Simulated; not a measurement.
# C2H5NSn: single points with varied inputs

How do the results and run time of C2H5NSn respond when the settings are drawn wide?

Method: the settings change from run to run; program: unnamed code, Gaussian basis.

### 1 The molecule

An earlier PBE0-D4 in a triple-zeta def2 set relaxation fixed the geometry. Sn takes a core potential in def2 sets; no spin-orbit term is included.

SMILES `C#C[NH][SnH3]`, 9 atoms, charge 0, spin multiplicity 1.

Atoms are counted from 1 here; the program's logs count them from 0.

Bond lengths: C1–C2 1.206 Å, C1–H5 1.062 Å, C2–N3 1.332 Å, N3–Sn4 2.045 Å, N3–H6 1.009 Å, Sn4–H7 1.699 Å, Sn4–H8 1.703 Å, Sn4–H9 1.705 Å. Angles: C2–C1–H5 178.6°, C1–C2–N3 176.6°, C2–N3–Sn4 120.4°, C2–N3–H6 115.1°, Sn4–N3–H6 119.1°, N3–Sn4–H7 105.9°, N3–Sn4–H8 103.9°, N3–Sn4–H9 108.8°, H7–Sn4–H8 113.3°, H7–Sn4–H9 111.8°, H8–Sn4–H9 112.5°.

### 2 r2SCAN50/def2-mTZVPP

Options: multiplicity 3, atoms shaken by 0.08 Å.

Input file in.yaml:

```yaml
crystal:
  periodic: [false, false, false]
  atoms:
    - {symbol: C, position_ang: [1.017170, 2.148714, -0.569729]}
    - {symbol: C, position_ang: [1.007143, 0.858348, -0.554806]}
    - {symbol: N, position_ang: [0.673702, -0.416600, -0.328703]}
    - {symbol: Sn, position_ang: [-1.005946, -1.074530, 0.546106]}
    - {symbol: H, position_ang: [1.076751, 3.096981, -0.492877]}
    - {symbol: H, position_ang: [1.350975, -0.831005, -0.655551]}
    - {symbol: H, position_ang: [-2.291764, -0.579856, -0.246647]}
    - {symbol: H, position_ang: [-0.765077, -2.761602, 0.281903]}
    - {symbol: H, position_ang: [-0.920443, -0.516405, 1.939215]}
basis:
  gaussian: {orbitals: def2-mTZVPP}
magnetization: {spin_polarized: true, initial_magnetization: 2}
hamiltonian: {xc: {name: r2SCAN50}}
output: {forces: true}
```

The run is started by

```bash
$ dft run in.yaml --threads 2 --pin off --events-out ev --progress --plain --max-ram 4352MiB
```

The program printed, shortened:

```text
Functional definition: r2SCAN50
  name "r2SCAN50"
  cite "Bursch, Neugebauer, Ehlert & Grimme, J. Chem. Phys. 156, 134105 (2022) doi:10.1063/5.0086040"
  cite "Furness, Kaplan, Ning, Perdew & Sun, J. Phys. Chem. Lett. 11, 8208 (2020) doi:10.1021/acs.jpclett.0c02405"
  cite "Furness, Kaplan, Ning, Perdew & Sun, J. Phys. Chem. Lett. 11, 9248 (2020) doi:10.1021/acs.jpclett.0c03077"
  parent r2scan
[...]
1230 factors; integrals over basis functions are off by at most 9.2e-4 eV
[...]
mean field -9467.16344869 eV, -347.9118396655 hartree, gradient 6.1e-7 eV, S^2 2.020401; 4 other end points of the search recorded, 0 dependent functions left out
[...]
reference -9467.16346248 eV, -347.9118401723 hartree; 24, 22 occupied and 99, 101 virtual orbitals, 1230 factors
Total energy: -9467.16346248 eV, -347.9118401723 hartree
Atom 0 at     1.017170     2.148714    -0.569729 Å, force    -1.392856    -5.399166     0.504936 eV/Å
Atom 1 at     1.007143     0.858348    -0.554806 Å, force     1.472272    -2.424080    -1.577480 eV/Å
Atom 2 at     0.673702    -0.416600    -0.328703 Å, force    -6.754699     9.659924     3.126533 eV/Å
Atom 3 at    -1.005946    -1.074530     0.546106 Å, force    -0.112376    -3.367332    -2.195767 eV/Å
Atom 4 at     1.076751     3.096981    -0.492877 Å, force     0.171879     5.910047     0.599677 eV/Å
Atom 5 at     1.350975    -0.831005    -0.655551 Å, force     8.098411    -6.673673    -3.719056 eV/Å
Atom 6 at    -2.291764    -0.579856    -0.246647 Å, force    -1.368541     0.620035    -0.982778 eV/Å
Atom 7 at    -0.765077    -2.761602     0.281903 Å, force    -0.245156     0.407774     0.368381 eV/Å
Atom 8 at    -0.920443    -0.516405     1.939215 Å, force     0.131067     1.266470     3.875555 eV/Å
Dipole moment:    -0.202488    -0.262680     0.186597 e Å
```

Run time: 33 s. Hardware: 2 threads of Arm Neoverse V1, shared host; peak memory 0.44 GiB.

Largest force 12.195 eV/Å, dipole 1.83 D, ⟨S²⟩ 2.020.

### 3 rPW86-PBE/def2-mTZVPP

Options: a grid of angular degree 23, D3(BJ) with three-body dispersion.

Input file in.yaml:

```yaml
crystal:
  periodic: [false, false, false]
  atoms:
    - {symbol: C, position_ang: [1.008467, 2.140073, -0.546973]}
    - {symbol: C, position_ang: [0.875187, 0.942002, -0.516167]}
    - {symbol: N, position_ang: [0.650388, -0.370814, -0.478209]}
    - {symbol: Sn, position_ang: [-0.980618, -1.112777, 0.507805]}
    - {symbol: H, position_ang: [1.141603, 3.192839, -0.594660]}
    - {symbol: H, position_ang: [1.471552, -0.949027, -0.571374]}
    - {symbol: H, position_ang: [-2.337413, -0.515015, -0.322236]}
    - {symbol: H, position_ang: [-0.802531, -2.801748, 0.381057]}
    - {symbol: H, position_ang: [-0.938034, -0.571835, 2.123758]}
basis:
  gaussian: {orbitals: def2-mTZVPP, final_grid: {core_spheres: 8, valence_spheres: 7, degree: 23}}
hamiltonian: {xc: {name: rPW86-PBE}, dispersion: d3bjatm}
output: {forces: true}
```

Same command.

The program printed, shortened:

```text
Functional definition: rPW86-PBE
  name "rPW86-PBE"
  cite "Murray, Lee & Langreth, J. Chem. Theory Comput. 5, 2754 (2009) doi:10.1021/ct900365q"
  cite "Perdew, Burke & Ernzerhof, Phys. Rev. Lett. 77, 3865 (1996) doi:10.1103/PhysRevLett.77.3865"
  parent pbe
[...]
1189 factors; their error is unknown
[...]
mean field -9489.34962467 eV, -348.7271665945 hartree, gradient 4.5e-5 eV, S^2 0.000000; 0 other end points of the search recorded, 0 dependent functions left out
[...]
reference -9489.34976531 eV, -348.7271717629 hartree; 23, 23 occupied and 100, 100 virtual orbitals, 1189 factors
Total energy: -9489.52805547 eV, -348.7337238055 hartree
Atom 0 at     1.008467     2.140073    -0.546973 Å, force     0.097052     0.967699    -0.025566 eV/Å
Atom 1 at     0.875187     0.942002    -0.516167 Å, force     0.000198    -0.505386     0.007889 eV/Å
Atom 2 at     0.650388    -0.370814    -0.478209 Å, force     0.312622     0.010842    -0.364468 eV/Å
Atom 3 at    -0.980618    -1.112777     0.507805 Å, force    -0.475082    -0.265527     0.307713 eV/Å
Atom 4 at     1.141603     3.192839    -0.594660 Å, force     0.011261     0.094025    -0.008671 eV/Å
Atom 5 at     1.471552    -0.949027    -0.571374 Å, force     0.249654    -0.224595    -0.027465 eV/Å
Atom 6 at    -2.337413    -0.515015    -0.322236 Å, force    -0.201090     0.092194    -0.122337 eV/Å
Atom 7 at    -0.802531    -2.801748     0.381057 Å, force     0.014819    -0.251164    -0.017419 eV/Å
Atom 8 at    -0.938034    -0.571835     2.123758 Å, force    -0.009435     0.081912     0.250325 eV/Å
Dipole moment:    -0.136206    -0.433793     0.171678 e Å
```

Wall time 1.4 s (2 threads of Arm Neoverse V1, shared host).

Largest force 0.973 eV/Å, dipole 2.33 D.

### 4 LC-wPBE/def2-mTZVPP

This run has atoms shaken by 0.15 Å.

Input file in.yaml:

```yaml
crystal:
  periodic: [false, false, false]
  atoms:
    - {symbol: C, position_ang: [1.237615, 2.154358, -0.590292]}
    - {symbol: C, position_ang: [0.625028, 0.847986, -0.820585]}
    - {symbol: N, position_ang: [0.928396, -0.513268, -0.725859]}
    - {symbol: Sn, position_ang: [-1.053114, -1.258872, 0.532333]}
    - {symbol: H, position_ang: [1.265989, 3.210081, -0.766872]}
    - {symbol: H, position_ang: [1.353315, -1.019257, -0.396633]}
    - {symbol: H, position_ang: [-2.286536, -0.493509, -0.198499]}
    - {symbol: H, position_ang: [-0.779181, -2.463190, 0.594194]}
    - {symbol: H, position_ang: [-1.082932, -0.480963, 1.829338]}
basis:
  gaussian: {orbitals: def2-mTZVPP}
hamiltonian: {xc: {name: LC-wPBE}}
output: {forces: true}
```

Same command.

The program printed, shortened:

```text
Functional definition: LC-wPBE
  name "LC-wPBE"
  cite "Vydrov & Scuseria, J. Chem. Phys. 125, 234109 (2006) doi:10.1063/1.2409292"
  cite "Heyd & Scuseria, J. Chem. Phys. 120, 7274 (2004) doi:10.1063/1.1668634"
  cite "Ernzerhof & Perdew, J. Chem. Phys. 109, 3313 (1998) doi:10.1063/1.476928"
  cite "Perdew, Burke & Ernzerhof, Phys. Rev. Lett. 77, 3865 (1996) doi:10.1103/PhysRevLett.77.3865"
  parent pbe
[...]
1189 factors; their error is unknown
406 factors; integrals over basis functions are off by at most 2.7e-5 eV
[...]
mean field -9462.87912027 eV, -347.7543935000 hartree, gradient 3.0e-5 eV, S^2 0.000000; 0 other end points of the search recorded, 0 dependent functions left out
[...]
reference -9462.87912028 eV, -347.7543935003 hartree; 23, 23 occupied and 100, 100 virtual orbitals, 1189 factors
Total energy: -9462.87912028 eV, -347.7543935003 hartree
Atom 0 at     1.237615     2.154358    -0.590292 Å, force    -4.808713    -9.615507    -1.538694 eV/Å
Atom 1 at     0.625028     0.847986    -0.820585 Å, force     7.784935     5.873086     2.621865 eV/Å
Atom 2 at     0.928396    -0.513268    -0.725859 Å, force   -24.765717    23.423321   -13.740872 eV/Å
Atom 3 at    -1.053114    -1.258872     0.532333 Å, force    -1.711070    16.585106    -4.736257 eV/Å
Atom 4 at     1.265989     3.210081    -0.766872 Å, force    -0.211562     0.134838    -0.264471 eV/Å
Atom 5 at     1.353315    -1.019257    -0.396633 Å, force    20.267259   -20.321379    14.354134 eV/Å
Atom 6 at    -2.286536    -0.493509    -0.198499 Å, force    -0.743791     0.036868    -0.889071 eV/Å
Atom 7 at    -0.779181    -2.463190     0.594194 Å, force     3.801878   -18.112903     0.677668 eV/Å
Atom 8 at    -1.082932    -0.480963     1.829338 Å, force     0.386782     1.996571     3.515698 eV/Å
Dipole moment:    -0.472247    -0.713136     0.476923 e Å
```

Run time: 3 s. Hardware: 2 threads of Arm Neoverse V1, shared host.

Largest force 36.753 eV/Å, dipole 4.70 D.

### 5 BLYP/x2c-TZVPPall

Set apart from the defaults: D3(BJ) dispersion.

Input file in.yaml:

```yaml
crystal:
  periodic: [false, false, false]
  atoms:
    - {symbol: C, position_ang: [1.008467, 2.140073, -0.546973]}
    - {symbol: C, position_ang: [0.875187, 0.942002, -0.516167]}
    - {symbol: N, position_ang: [0.650388, -0.370814, -0.478209]}
    - {symbol: Sn, position_ang: [-0.980618, -1.112777, 0.507805]}
    - {symbol: H, position_ang: [1.141603, 3.192839, -0.594660]}
    - {symbol: H, position_ang: [1.471552, -0.949027, -0.571374]}
    - {symbol: H, position_ang: [-2.337413, -0.515015, -0.322236]}
    - {symbol: H, position_ang: [-0.802531, -2.801748, 0.381057]}
    - {symbol: H, position_ang: [-0.938034, -0.571835, 2.123758]}
basis:
  gaussian: {orbitals: x2c-TZVPPall}
hamiltonian: {xc: {name: BLYP}, dispersion: d3bj}
```

Launched as before.

The program printed:

```text
Functional definition: BLYP
  name "BLYP"
  cite "Becke, Phys. Rev. A 38, 3098 (1988) doi:10.1103/PhysRevA.38.3098"
  cite "Lee, Yang & Parr, Phys. Rev. B 37, 785 (1988) doi:10.1103/PhysRevB.37.785"
  parameter beta = 0.0042
  parameter a = 0.04918
  parameter b = 0.132
  parameter c = 0.2533
  parameter d = 0.349
  exchange = b88_x(beta = beta)
  correlation = lyp_c(a = a, b = b, c = c, d = d)
1378 factors; their error is unknown
mean field evaluation 1: about -171711.7351 eV, gradient 7.7e1 eV
mean field evaluation 2: about -171626.2871 eV, gradient 1.7e2 eV
mean field evaluation 4: about -171724.3279 eV, gradient 1.8e1 eV
mean field evaluation 8: about -171725.0718 eV, gradient 2.8e-1 eV
mean field evaluation 16: about -171725.0491 eV, gradient 4.2e-4 eV
mean field -171725.04912324 eV, -6310.7791558600 hartree, gradient 7.0e-5 eV, S^2 0.000000; 0 other end points of the search recorded, 0 dependent functions left out
reference -171725.04948798 eV, -6310.7791692640 hartree; 37, 37 occupied and 186, 186 virtual orbitals, 1378 factors
Total energy: -171725.43858897 eV, -6310.7934684618 hartree
Relativity: scalar
```

Wall time 3.8 s (2 threads of Arm Neoverse V1, shared host); peak memory 0.27 GiB.

(Part 1 of 2 ends here.)
